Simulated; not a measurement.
**WNH3 (singlet): inputs that go wrong at a displaced geometry (v1)**

2 inputs are run for WNH3 (singlet) as typed; the log has to tell whether the result can be used and what must change.

Computed with an electronic-structure code, Gaussian basis. Level: the settings change from run to run.

12 further runs of the same task are left out: 3 for a known fault of the program, 4 that didn't finish, 5 set aside as unsound or not needed. Runs told in other sessions of the task aren't counted.

### Step 1. What is computed

The geometry is a PBE0/def2-TZVP stationary point (not a proven minimum) with its atoms shifted at random (size 0.040 Å). No spin-orbit coupling is included. Elements past krypton take def2 core potentials.

5 atoms, charge 0, spin multiplicity 1.

Atoms are counted from 1 here; the program's logs count them from 0.

Bond lengths: W1–N2 2.104 Å, N2–H3 0.989 Å, N2–H4 0.993 Å, N2–H5 1.053 Å. Angles: W1–N2–H3 115.6°, W1–N2–H4 108.1°, W1–N2–H5 105.2°, H3–N2–H4 109.3°, H3–N2–H5 105.9°, H4–N2–H5 112.8°.

### Step 2. Try 1

Input file in.yaml:

```yaml
crystal:
  periodic: [false, false, false]
  atoms:
    - {symbol: W, position_ang: [-0.183454, 0.002355, 0.002719]}
    - {symbol: N, position_ang: [1.920513, -0.028993, -0.021847]}
    - {symbol: H, position_ang: [2.333216, -0.926496, -0.061693]}
    - {symbol: H, position_ang: [2.246026, 0.446292, 0.786710]}
    - {symbol: H, position_ang: [2.193047, 0.453652, -0.917387]}
basis:
  gaussian: {orbitals: def2-SVP, fitting: {mean_field: def2-universal-jkfit}}
correlation: {active_space: {window: {electrons: 2, orbitals: 2}, states: [{multiplicity: 1, irrep: E1u, weights: [1]}]}}
accuracy: high
```

Command:

```bash
> dft run in.yaml --threads 1 --pin off --events-out ev --progress --plain --max-ram 2393MiB
```

What it wrote:

```text
Functional definition: HF
  name "HF"
  cite "Fock, Z. Phys. 61, 126 (1930) doi:10.1007/BF01340294"
  parent pbe
  exchange = exact_x
  correlation = 0
358 factors; integrals over basis functions are off by at most 1.8e-1 eV
mean field evaluation 1: about -3326.4080 eV, gradient 2.2e1 eV
mean field evaluation 2: about -3327.9822 eV, gradient 8.4e0 eV
mean field evaluation 4: about -3328.6516 eV, gradient 3.3e0 eV
mean field evaluation 8: about -3329.5257 eV, gradient 6.0e-1 eV
mean field evaluation 16: about -3329.5330 eV, gradient 5.6e-2 eV
mean field evaluation 32: about -3329.5265 eV, gradient 1.4e0 eV
mean field evaluation 64: about -3329.5122 eV, gradient 1.2e0 eV
mean field evaluation 96: about -3329.4285 eV, gradient 2.0e0 eV
mean field -3329.53578203 eV, -122.3581831491 hartree, gradient 8.4e-8 eV, S^2 0.000000; 13 other end points of the search recorded, 0 dependent functions left out
reference -3329.53578203 eV, -122.3581831491 hartree; 12, 12 occupied and 49, 49 virtual orbitals, 358 factors
Error: the irrep E1u is not accepted for these orbitals, which take A, or 1 to 1
```

Wall time 1.7 s (1 thread of Arm Neoverse V2, shared host).

**Diagnosis.** The run stopped with an error. The symmetry label isn't among those of the (sub)group in which the program labels its orbitals. Fix: name an irrep that the log lists.

### Step 3. Try 2

Input file in.yaml:

```yaml
crystal:
  periodic: [false, false, false]
  atoms:
    - {symbol: W, position_ang: [-0.183454, 0.002355, 0.002719]}
    - {symbol: N, position_ang: [1.920513, -0.028993, -0.021847]}
    - {symbol: H, position_ang: [2.333216, -0.926496, -0.061693]}
    - {symbol: H, position_ang: [2.246026, 0.446292, 0.786710]}
    - {symbol: H, position_ang: [2.193047, 0.453652, -0.917387]}
basis:
  gaussian: {orbitals: def2-SVP, fitting: {mean_field: def2-universal-jkfit}}
magnetization: {spin_polarized: false}
hamiltonian: {pseudopotentials: {relativity: scalar}}
correlation: {method: ccsd_t, frozen_orbitals: {W: 20}}
accuracy: high
output: {forces: true}
```

Same command.

What it wrote:

```text
Functional definition: HF
  name "HF"
  cite "Fock, Z. Phys. 61, 126 (1930) doi:10.1007/BF01340294"
  parent pbe
  exchange = exact_x
  correlation = 0
Error: "frozen_orbitals" has no count for N
```

It took 0.03 s on 1 thread of Arm Neoverse V2, shared host.

Diagnosis: The run was refused. The frozen-orbital counts are incomplete or too large. Cure: leave frozen_orbitals out, or give each element a count that its core has.

### Step 4. How the runs ended

```tsv
try	level	ended	cause	time
1	CASSCF(2,2)/def2-SVP	stopped by an error	the symmetry label isn't among those of the (sub)group in which the program labels its orbitals	1.7 s
2	CCSD(T) on RHF/def2-SVP	refused	the frozen-orbital counts are incomplete or too large	0.03 s
```

1 stopped by an error, 1 refused.
